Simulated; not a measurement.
# C₂H₅GeN: one molecule under many settings

Aim: run C₂H₅GeN under a spread of inputs, and see what each costs and gives.

The runs use an electronic-structure code, Gaussian basis; the settings change from run to run.

### Step 1. The molecule

The structure was relaxed beforehand with PBE0-D4 in a triple-zeta def2 set.

SMILES `NC#[C][GeH3]`, 9 atoms, charge 0, spin multiplicity 1.

Atoms are counted from 1 here; the program's logs count them from 0.

Bond lengths: N1–C2 1.339 Å, N1–H5 1.009 Å, N1–H6 1.009 Å, C2–C3 1.211 Å, C3–Ge4 1.883 Å, Ge4–H7 1.537 Å, Ge4–H8 1.537 Å, Ge4–H9 1.536 Å. Angles: C2–N1–H5 115.7°, C2–N1–H6 115.7°, H5–N1–H6 112.9°, N1–C2–C3 177.5°, C2–C3–Ge4 179.7°, C3–Ge4–H7 109.7°, C3–Ge4–H8 110.5°, C3–Ge4–H9 108.8°, H7–Ge4–H8 109.1°, H7–Ge4–H9 109.5°, H8–Ge4–H9 109.3°.

### Step 2. wB97X-V/cc-pVTZ-DK

Set apart from the defaults: unrestricted orbitals.

in.yaml

```yaml
crystal:
  periodic: [false, false, false]
  atoms:
    - {symbol: N, position_ang: [0.628184, 2.128303, -1.094741]}
    - {symbol: C, position_ang: [0.294948, 0.972876, -0.506393]}
    - {symbol: C, position_ang: [0.044498, -0.080391, 0.035898]}
    - {symbol: Ge, position_ang: [-0.338836, -1.715996, 0.887467]}
    - {symbol: H, position_ang: [0.481211, 2.169447, -2.091777]}
    - {symbol: H, position_ang: [0.324851, 2.964492, -0.619170]}
    - {symbol: H, position_ang: [-1.360781, -2.505407, 0.054482]}
    - {symbol: H, position_ang: [0.940142, -2.554523, 1.040483]}
    - {symbol: H, position_ang: [-0.925616, -1.425102, 2.276651]}
basis:
  gaussian: {orbitals: cc-pVTZ-DK}
magnetization: {spin_polarized: true, initial_magnetization: 0}
hamiltonian: {xc: {name: wB97X-V}}
```

Launch:

```console
$ dft run in.yaml --threads 2 --pin off --events-out ev --progress --plain --max-ram 4352MiB
```

Log:

```text
Functional definition: wB97X-V
  name "wB97X-V"
  cite "Mardirossian & Head-Gordon, Phys. Chem. Chem. Phys. 16, 9904 (2014) doi:10.1039/C3CP54374A"
  cite "Becke, J. Chem. Phys. 107, 8554 (1997) doi:10.1063/1.475007"
  cite "Vydrov & Van Voorhis, J. Chem. Phys. 133, 244103 (2010) doi:10.1063/1.3521275"
  parameter omega = 0.3/bohr
  parameter cx = 0.167
  parameter cx1 = 0.603
  parameter cx2 = 1.194
  parameter css0 = 0.556
  parameter css1 = -0.257
  parameter cos0 = 1.219
  parameter cos1 = -1.850
  parameter b = 6.0
  parameter c = 0.01
  exchange = spin_sum(e_x_unif_sr(omega)*poly(b97_u_x, 1 - cx, cx1, cx2)) + cx*exact_x_sr(omega) + exact_x_lr(omega)
  correlation = spin_sum(e_c_pw_same_spin*poly(b97_u_same, css0, css1))
      + integral(e_c_pw_opposite_spin*poly(b97_u_opposite, cos0, cos1)) + vv10(b, c)
1211 factors; their error is unknown
280 factors; integrals over basis functions are off by at most 9.7e-6 eV
mean field evaluation 1: about -60748.0951 eV, gradient 3.1e1 eV
mean field evaluation 2: about -60750.1077 eV, gradient 2.2e1 eV
mean field evaluation 4: about -60751.9088 eV, gradient 1.3e0 eV
mean field evaluation 8: about -60751.9195 eV, gradient 2.7e-2 eV
mean field evaluation 16: about -60752.0905 eV, gradient 7.1e-5 eV
mean field -60752.09051541 eV, -2232.5981471952 hartree, gradient 7.1e-5 eV, S^2 0.000000; 0 other end points of the search recorded, 0 dependent functions left out
reference -60752.09051327 eV, -2232.5981471166 hartree; 28, 28 occupied and 175, 175 virtual orbitals, 1211 factors
Total energy: -60752.09051327 eV, -2232.5981471166 hartree
Relativity: scalar
```

Wall time 18 s (2 threads of Arm Neoverse V1, shared host); peak memory 0.81 GiB.

⟨S²⟩ 0.000.

### Step 3. CAM-B3LYP/6-31G*

This run has charge +1, multiplicity 2, atoms shaken by 0.03 Å.

in.yaml

```yaml
crystal:
  periodic: [false, false, false]
  atoms:
    - {symbol: N, position_ang: [0.636187, 2.115596, -1.077522]}
    - {symbol: C, position_ang: [0.346793, 0.949239, -0.560887]}
    - {symbol: C, position_ang: [-0.025600, -0.103036, 0.012909]}
    - {symbol: Ge, position_ang: [-0.351367, -1.666037, 0.912158]}
    - {symbol: H, position_ang: [0.491469, 2.133582, -2.097710]}
    - {symbol: H, position_ang: [0.346297, 2.910422, -0.646687]}
    - {symbol: H, position_ang: [-1.422195, -2.513144, 0.024520]}
    - {symbol: H, position_ang: [0.924226, -2.570360, 1.035764]}
    - {symbol: H, position_ang: [-0.952105, -1.399092, 2.279683]}
basis:
  gaussian: {orbitals: "6-31G*"}
total_charge: 1
magnetization: {spin_polarized: true, initial_magnetization: 1}
hamiltonian: {xc: {name: CAM-B3LYP}}
output: {forces: true}
```

The command is unchanged.

Log (excerpt; [...] marks lines left out):

```text
Functional definition: CAM-B3LYP
  name "CAM-B3LYP"
  cite "Yanai, Tew & Handy, Chem. Phys. Lett. 393, 51 (2004) doi:10.1016/j.cplett.2004.06.011"
  cite "Iikura, Tsuneda, Yanai & Hirao, J. Chem. Phys. 115, 3540 (2001) doi:10.1063/1.1383587"
  cite "Becke, Phys. Rev. A 38, 3098 (1988) doi:10.1103/PhysRevA.38.3098"
  cite "Lee, Yang & Parr, Phys. Rev. B 37, 785 (1988) doi:10.1103/PhysRevB.37.785"
  cite "Vosko, Wilk & Nusair, Can. J. Phys. 58, 1200 (1980) doi:10.1139/p80-159"
[...]
  # Exact exchange under (alpha + beta erf(omega r))/r, Becke's under what is left of 1/r.
[...]
894 factors; integrals over basis functions are off by at most 7.3e-4 eV
283 factors; integrals over basis functions are off by at most 6.2e-6 eV
[...]
mean field -60146.25565050 eV, -2210.3341265596 hartree, gradient 2.2e-5 eV, S^2 0.762748; 2 other end points of the search recorded, 0 dependent functions left out
[...]
Total energy: -60146.25576823 eV, -2210.3341308861 hartree
Atom 0 at     0.636187     2.115596    -1.077522 Å, force    -0.366133    -4.577594    -2.624908 eV/Å
Atom 1 at     0.346793     0.949239    -0.560887 Å, force    -0.335037     0.412274     0.636254 eV/Å
Atom 2 at    -0.025600    -0.103036     0.012909 Å, force     1.308628     2.260828    -1.245826 eV/Å
Atom 3 at    -0.351367    -1.666037     0.912158 Å, force    -1.307750    -3.636382     0.439665 eV/Å
Atom 4 at     0.491469     2.133582    -2.097710 Å, force     0.746262     0.286720     0.132980 eV/Å
Atom 5 at     0.346297     2.910422    -0.646687 Å, force    -0.721621     3.345870     2.212166 eV/Å
Atom 6 at    -1.422195    -2.513144     0.024520 Å, force     0.911725     0.888991     0.593768 eV/Å
Atom 7 at     0.924226    -2.570360     1.035764 Å, force    -0.264345     0.680329    -0.230029 eV/Å
Atom 8 at    -0.952105    -1.399092     2.279683 Å, force     0.028270     0.338964     0.085930 eV/Å
Dipole moment:     0.176428     1.381498    -0.750347 e Å
```

Run time: 5.5 s. Hardware: 2 threads of Arm Neoverse V1, shared host.

Largest force 5.289 eV/Å, ⟨S²⟩ 0.763.

### Step 4. CAM-B3LYP/ANO-RCC-VTZP

Options: multiplicity 3, restricted open-shell orbitals, coordinates scaled by 1.12, relativity set to scalar.

in.yaml

```yaml
crystal:
  periodic: [false, false, false]
  atoms:
    - {symbol: N, position_ang: [0.703566, 2.383700, -1.226110]}
    - {symbol: C, position_ang: [0.330342, 1.089621, -0.567160]}
    - {symbol: C, position_ang: [0.049838, -0.090038, 0.040206]}
    - {symbol: Ge, position_ang: [-0.379497, -1.921915, 0.993963]}
    - {symbol: H, position_ang: [0.538956, 2.429781, -2.342791]}
    - {symbol: H, position_ang: [0.363833, 3.320232, -0.693470]}
    - {symbol: H, position_ang: [-1.524075, -2.806056, 0.061020]}
    - {symbol: H, position_ang: [1.052959, -2.861066, 1.165341]}
    - {symbol: H, position_ang: [-1.036690, -1.596114, 2.549849]}
basis:
  gaussian: {orbitals: ANO-RCC-VTZP}
magnetization: {spin_polarized: false, initial_magnetization: 2}
hamiltonian: {xc: {name: CAM-B3LYP}, pseudopotentials: {relativity: scalar}}
output: {forces: true}
```

Same command.

Log (excerpt; [...] marks lines left out):

```text
Functional definition: CAM-B3LYP
  name "CAM-B3LYP"
  cite "Yanai, Tew & Handy, Chem. Phys. Lett. 393, 51 (2004) doi:10.1016/j.cplett.2004.06.011"
  cite "Iikura, Tsuneda, Yanai & Hirao, J. Chem. Phys. 115, 3540 (2001) doi:10.1063/1.1383587"
  cite "Becke, Phys. Rev. A 38, 3098 (1988) doi:10.1103/PhysRevA.38.3098"
  cite "Lee, Yang & Parr, Phys. Rev. B 37, 785 (1988) doi:10.1103/PhysRevB.37.785"
  cite "Vosko, Wilk & Nusair, Can. J. Phys. 58, 1200 (1980) doi:10.1139/p80-159"
[...]
  # Exact exchange under (alpha + beta erf(omega r))/r, Becke's under what is left of 1/r.
[...]
1454 factors; their error is unknown
386 factors; integrals over basis functions are off by at most 5.3e-5 eV
[...]
mean field -60753.44253068 eV, -2232.6478328400 hartree, gradient 1.8e-5 eV, S^2 2.000000; 6 other end points of the search recorded, 0 dependent functions left out
[...]
Total energy: -60753.44272198 eV, -2232.6478398702 hartree
Relativity: scalar
Atom 0 at     0.703566     2.383700    -1.226110 Å, force    -2.698900    -2.132271     0.887549 eV/Å
Atom 1 at     0.330342     1.089621    -0.567160 Å, force     1.015058     4.084548    -1.717074 eV/Å
Atom 2 at     0.049838    -0.090038     0.040206 Å, force    -0.147529    -1.469904     0.733106 eV/Å
Atom 3 at    -0.379497    -1.921915     0.993963 Å, force     0.199229     0.729053    -0.344393 eV/Å
Atom 4 at     0.538956     2.429781    -2.342791 Å, force     0.362705    -0.096954     3.367714 eV/Å
Atom 5 at     0.363833     3.320232    -0.693470 Å, force     0.942652    -3.248275    -1.737656 eV/Å
Atom 6 at    -1.524075    -2.806056     0.061020 Å, force     1.406336     1.126581     1.204490 eV/Å
Atom 7 at     1.052959    -2.861066     1.165341 Å, force    -1.882117     1.420266    -0.331201 eV/Å
Atom 8 at    -1.036690    -1.596114     2.549849 Å, force     0.802566    -0.413043    -2.062534 eV/Å
Dipole moment:    -0.095506     0.332034    -0.169813 e Å
```

It took 95 s on 2 threads of Arm Neoverse V1, shared host; peak memory 1.3 GiB.

Largest force 4.546 eV/Å, dipole 1.85 D.

### Step 5. B2PLYP/ANO-RCC-VTZP

Set apart from the defaults: charge +1, multiplicity 2, atoms shaken by 0.08 Å.

in.yaml

```yaml
crystal:
  periodic: [false, false, false]
  atoms:
    - {symbol: N, position_ang: [0.644981, 2.045399, -1.085862]}
    - {symbol: C, position_ang: [0.334681, 0.851175, -0.379736]}
    - {symbol: C, position_ang: [0.059287, -0.028672, 0.093732]}
    - {symbol: Ge, position_ang: [-0.373597, -1.617349, 0.771633]}
    - {symbol: H, position_ang: [0.603813, 2.138215, -2.062253]}
    - {symbol: H, position_ang: [0.246045, 2.843804, -0.603507]}
    - {symbol: H, position_ang: [-1.423568, -2.432229, 0.148422]}
    - {symbol: H, position_ang: [0.831549, -2.522988, 1.056545]}
    - {symbol: H, position_ang: [-1.039840, -1.361295, 2.210578]}
basis:
  gaussian: {orbitals: ANO-RCC-VTZP}
total_charge: 1
magnetization: {spin_polarized: true, initial_magnetization: 1}
hamiltonian: {xc: {name: B2PLYP}}
output: {forces: true}
```

The command is unchanged.

Log (excerpt; [...] marks lines left out):

```text
Functional definition: B2PLYP
  name "B2PLYP"
  cite "Grimme, J. Chem. Phys. 124, 034108 (2006) doi:10.1063/1.2148954"
  cite "Becke, Phys. Rev. A 38, 3098 (1988) doi:10.1103/PhysRevA.38.3098"
  cite "Lee, Yang & Parr, Phys. Rev. B 37, 785 (1988) doi:10.1103/PhysRevB.37.785"
[...]
1214 factors; integrals over basis functions are off by at most 1.0e-3 eV
[...]
mean field -60726.16090300 eV, -2231.6452515150 hartree, gradient 6.4e-6 eV, S^2 0.771568; 4 other end points of the search recorded, 0 dependent functions left out
12 core orbitals not correlated: weight in the atoms' cores, before any rotation towards them, 1.000 or more for the frozen orbitals, at most 0.000 for the correlated occupied ones
reference -60726.16109927 eV, -2231.6452587279 hartree; 16, 15 occupied and 175, 176 virtual orbitals, 1214 factors
second order -31.98778368 eV of doubles, -0.00000000 eV of singles
[...]
Total energy: -60734.79780087 eV, -2231.9626516573 hartree
Relativity: scalar
Atom 0 at     0.644981     2.045399    -1.085862 Å, force    -2.108664    -3.287652     4.556370 eV/Å
Atom 1 at     0.334681     0.851175    -0.379736 Å, force     9.368386    30.086993   -17.206829 eV/Å
Atom 2 at     0.059287    -0.028672     0.093732 Å, force    -7.263873   -24.090783    12.616681 eV/Å
Atom 3 at    -0.373597    -1.617349     0.771633 Å, force    -1.182501    -2.938663     4.238576 eV/Å
Atom 4 at     0.603813     2.138215    -2.062253 Å, force     0.346409    -0.566245    -1.785903 eV/Å
Atom 5 at     0.246045     2.843804    -0.603507 Å, force     0.501292     0.428247     0.152000 eV/Å
Atom 6 at    -1.423568    -2.432229     0.148422 Å, force    -0.429442    -0.155202    -1.075758 eV/Å
Atom 7 at     0.831549    -2.522988     1.056545 Å, force     0.051644     0.442296    -0.369990 eV/Å
Atom 8 at    -1.039840    -1.361295     2.210578 Å, force     0.716748     0.081009    -1.125147 eV/Å
Dipole moment:     0.270298     1.475436    -0.894467 e Å
```

It took 76 s on 2 threads of Arm Neoverse V1, shared host; peak memory 1.1 GiB.

Largest force 35.904 eV/Å, ⟨S²⟩ 0.772.

### Step 6. SPW92/def2-SVPD

Set apart from the defaults: atoms shaken by 0.15 Å, a grid of angular degree 23, the search for lower states set to full.

in.yaml

```yaml
crystal:
  periodic: [false, false, false]
  atoms:
    - {symbol: N, position_ang: [0.888338, 1.686646, -0.812585]}
    - {symbol: C, position_ang: [0.279237, 1.131864, -0.464499]}
    - {symbol: C, position_ang: [-0.340113, -0.075909, 0.118026]}
    - {symbol: Ge, position_ang: [-0.198700, -1.620508, 0.832658]}
    - {symbol: H, position_ang: [0.445676, 2.017709, -2.152851]}
    - {symbol: H, position_ang: [0.218934, 3.070506, -0.545622]}
    - {symbol: H, position_ang: [-1.263388, -2.454872, 0.049907]}
    - {symbol: H, position_ang: [1.003097, -2.366615, 1.162450]}
    - {symbol: H, position_ang: [-1.178303, -1.371181, 2.283333]}
basis:
  gaussian: {orbitals: def2-SVPD, final_grid: {core_spheres: 8, valence_spheres: 7, degree: 23}}
hamiltonian: {xc: {name: SPW92}}
scf: {lower_state_search: full}
```

Launched as before.

Log:

```text
Functional definition: SPW92
  name "SPW92"
  cite "Dirac, Proc. Camb. Phil. Soc. 26, 376 (1930) doi:10.1017/S0305004100016108"
  cite "Slater, Phys. Rev. 81, 385 (1951) doi:10.1103/PhysRev.81.385"
  cite "Perdew & Wang, Phys. Rev. B 45, 13244 (1992) doi:10.1103/PhysRevB.45.13244"
  exchange = slater_x
  correlation = pw_c
1242 factors; their error is unknown
mean field evaluation 1: about -59989.5080 eV, gradient 9.0e1 eV
mean field evaluation 2: about -59847.2177 eV, gradient 2.0e2 eV
mean field evaluation 4: about -59965.8018 eV, gradient 1.0e2 eV
mean field evaluation 8: about -60015.1462 eV, gradient 1.1e1 eV
mean field evaluation 16: about -60015.6015 eV, gradient 8.1e-3 eV
mean field evaluation 32: about -60012.4512 eV, gradient 1.0e1 eV
mean field evaluation 64: about -60011.0349 eV, gradient 1.1e1 eV
mean field -60015.55802184 eV, -2205.5310772963 hartree, gradient 3.7e-5 eV, S^2 0.000000; 5 other end points of the search recorded, 0 dependent functions left out
reference -60015.55806164 eV, -2205.5310787590 hartree; 28, 28 occupied and 110, 110 virtual orbitals, 1242 factors
Total energy: -60015.55806164 eV, -2205.5310787590 hartree
```

It took 3.1 s on 2 threads of Arm Neoverse V1, shared host.

### Step 7. PBEsol/STO-3G

This run has atoms shaken by 0.15 Å, high accuracy, the search for lower states set to off.

in.yaml

```yaml
crystal:
  periodic: [false, false, false]
  atoms:
    - {symbol: N, position_ang: [1.040197, 2.361126, -1.029578]}
    - {symbol: C, position_ang: [0.052365, 0.893663, -0.522272]}
    - {symbol: C, position_ang: [0.083633, -0.224481, -0.001413]}
    - {symbol: Ge, position_ang: [-0.301695, -1.741296, 0.659405]}
    - {symbol: H, position_ang: [0.296864, 2.051194, -2.091335]}
    - {symbol: H, position_ang: [0.339643, 2.836557, -0.740018]}
    - {symbol: H, position_ang: [-1.041519, -2.290033, 0.164581]}
    - {symbol: H, position_ang: [0.888920, -2.630378, 0.910876]}
    - {symbol: H, position_ang: [-0.985799, -1.470704, 2.221258]}
basis:
  gaussian: {orbitals: STO-3G}
hamiltonian: {xc: {name: PBEsol}}
accuracy: high
scf: {lower_state_search: off}
output: {forces: true}
```

The command is unchanged.

Log (excerpt; [...] marks lines left out):

```text
Functional definition: PBEsol
  name "PBEsol"
  cite "Perdew et al., Phys. Rev. Lett. 100, 136406 (2008) doi:10.1103/PhysRevLett.100.136406"
  cite "Perdew, Burke & Ernzerhof, Phys. Rev. Lett. 77, 3865 (1996) doi:10.1103/PhysRevLett.77.3865"
  parent pbesol
[...]
650 factors; integrals over basis functions are off by at most 1.9e-8 eV
[...]
mean field -59386.88023490 eV, -2182.4275947595 hartree, gradient 1.1e-8 eV, S^2 0.000000; 0 other end points of the search recorded, 0 dependent functions left out
[...]
reference -59386.88023733 eV, -2182.4275948486 hartree; 28, 28 occupied and 10, 10 virtual orbitals, 650 factors
Total energy: -59386.88023733 eV, -2182.4275948486 hartree
Atom 0 at     1.040197     2.361126    -1.029578 Å, force     3.570453   -13.670941    -7.657581 eV/Å
Atom 1 at     0.052365     0.893663    -0.522272 Å, force     4.193822     3.979322    -0.708064 eV/Å
Atom 2 at     0.083633    -0.224481    -0.001413 Å, force    -0.367589    -0.406516     0.247779 eV/Å
Atom 3 at    -0.301695    -1.741296     0.659405 Å, force     8.612102     6.664592     9.225653 eV/Å
Atom 4 at     0.296864     2.051194    -2.091335 Å, force     3.531423     1.626857     3.052311 eV/Å
Atom 5 at     0.339643     2.836557    -0.740018 Å, force   -10.615517     8.682643     5.150626 eV/Å
Atom 6 at    -1.041519    -2.290033     0.164581 Å, force    -9.724491    -7.302307    -6.503282 eV/Å
Atom 7 at     0.888920    -2.630378     0.910876 Å, force    -0.668972     0.909530    -0.050829 eV/Å
Atom 8 at    -0.985799    -1.470704     2.221258 Å, force     1.468769    -0.483179    -2.756613 eV/Å
Dipole moment:    -0.276272     0.034365    -0.055585 e Å
Checks for a lower state left out: stability, starts, cluster_reference, orbital_swaps, neighbouring_geometries, increment
```

Run time: 1.9 s. Hardware: 2 threads of Arm Neoverse V1, shared host.

Largest force 16.071 eV/Å, dipole 1.36 D.

### Step 8. B97M-V/cc-pVTZ-DK

This run has charge -1, multiplicity 2.

in.yaml

```yaml
crystal:
  periodic: [false, false, false]
  atoms:
    - {symbol: N, position_ang: [0.628184, 2.128303, -1.094741]}
    - {symbol: C, position_ang: [0.294948, 0.972876, -0.506393]}
    - {symbol: C, position_ang: [0.044498, -0.080391, 0.035898]}
    - {symbol: Ge, position_ang: [-0.338836, -1.715996, 0.887467]}
    - {symbol: H, position_ang: [0.481211, 2.169447, -2.091777]}
    - {symbol: H, position_ang: [0.324851, 2.964492, -0.619170]}
    - {symbol: H, position_ang: [-1.360781, -2.505407, 0.054482]}
    - {symbol: H, position_ang: [0.940142, -2.554523, 1.040483]}
    - {symbol: H, position_ang: [-0.925616, -1.425102, 2.276651]}
basis:
  gaussian: {orbitals: cc-pVTZ-DK}
total_charge: -1
magnetization: {spin_polarized: true, initial_magnetization: 1}
hamiltonian: {xc: {name: B97M-V}}
output: {forces: true}
```

Launched as before.

Log (excerpt; [...] marks lines left out):

```text
Functional definition: B97M-V
  name "B97M-V"
  cite "Mardirossian & Head-Gordon, J. Chem. Phys. 142, 074111 (2015) doi:10.1063/1.4907719"
  cite "Becke, J. Chem. Phys. 107, 8554 (1997) doi:10.1063/1.475007"
  cite "Vydrov & Van Voorhis, J. Chem. Phys. 133, 244103 (2010) doi:10.1063/1.3521275"
  # Of w^i u^j: cxij and so on, Table III.
[...]
  gx(w, u) = cx00 + cx01*u + cx02*u^2 + (cx10 + cx11*u)*w
  gss(w, u) = css00 + css02*u^2 + css10*w + (css32*w^3 + css42*w^4)*u^2
  gos(w, u) = cos00 + cos01*u + cos03*u^3 + cos10*w + cos32*w^3*u^2
[...]
      + integral(e_c_pw_mod_opposite_spin*gos(b97_w_opposite, b97_u_opposite)) + vv10(b, c)
1181 factors; their error is unknown
[...]
mean field -60742.64237805 eV, -2232.2509345516 hartree, gradient 5.7e-6 eV, S^2 0.750770; 8 other end points of the search recorded, 0 dependent functions left out
[...]
Total energy: -60742.64245068 eV, -2232.2509372206 hartree
Relativity: scalar
Atom 0 at     0.628184     2.128303    -1.094741 Å, force     0.543789    -0.752930     0.562675 eV/Å
Atom 1 at     0.294948     0.972876    -0.506393 Å, force     0.261820     0.646741    -0.060876 eV/Å
Atom 2 at     0.044498    -0.080391     0.035898 Å, force    -0.216824    -0.900700     0.438298 eV/Å
Atom 3 at    -0.338836    -1.715996     0.887467 Å, force    -0.139192     0.220460    -0.257097 eV/Å
Atom 4 at     0.481211     2.169447    -2.091777 Å, force    -0.243798     0.042202    -1.028428 eV/Å
Atom 5 at     0.324851     2.964492    -0.619170 Å, force    -0.351713     0.605767     0.368807 eV/Å
Atom 6 at    -1.360781    -2.505407     0.054482 Å, force    -0.017917    -0.014577    -0.042723 eV/Å
Atom 7 at     0.940142    -2.554523     1.040483 Å, force     0.249497    -0.038514    -0.093868 eV/Å
Atom 8 at    -0.925616    -1.425102     2.276651 Å, force    -0.085662     0.191551     0.113212 eV/Å
Dipole moment:    -0.152492    -0.835836     0.482677 e Å
```

Wall time 43 s (2 threads of Arm Neoverse V1, shared host); peak memory 0.7 GiB.

Largest force 1.086 eV/Å, ⟨S²⟩ 0.751.

[end of part 1 of 2]
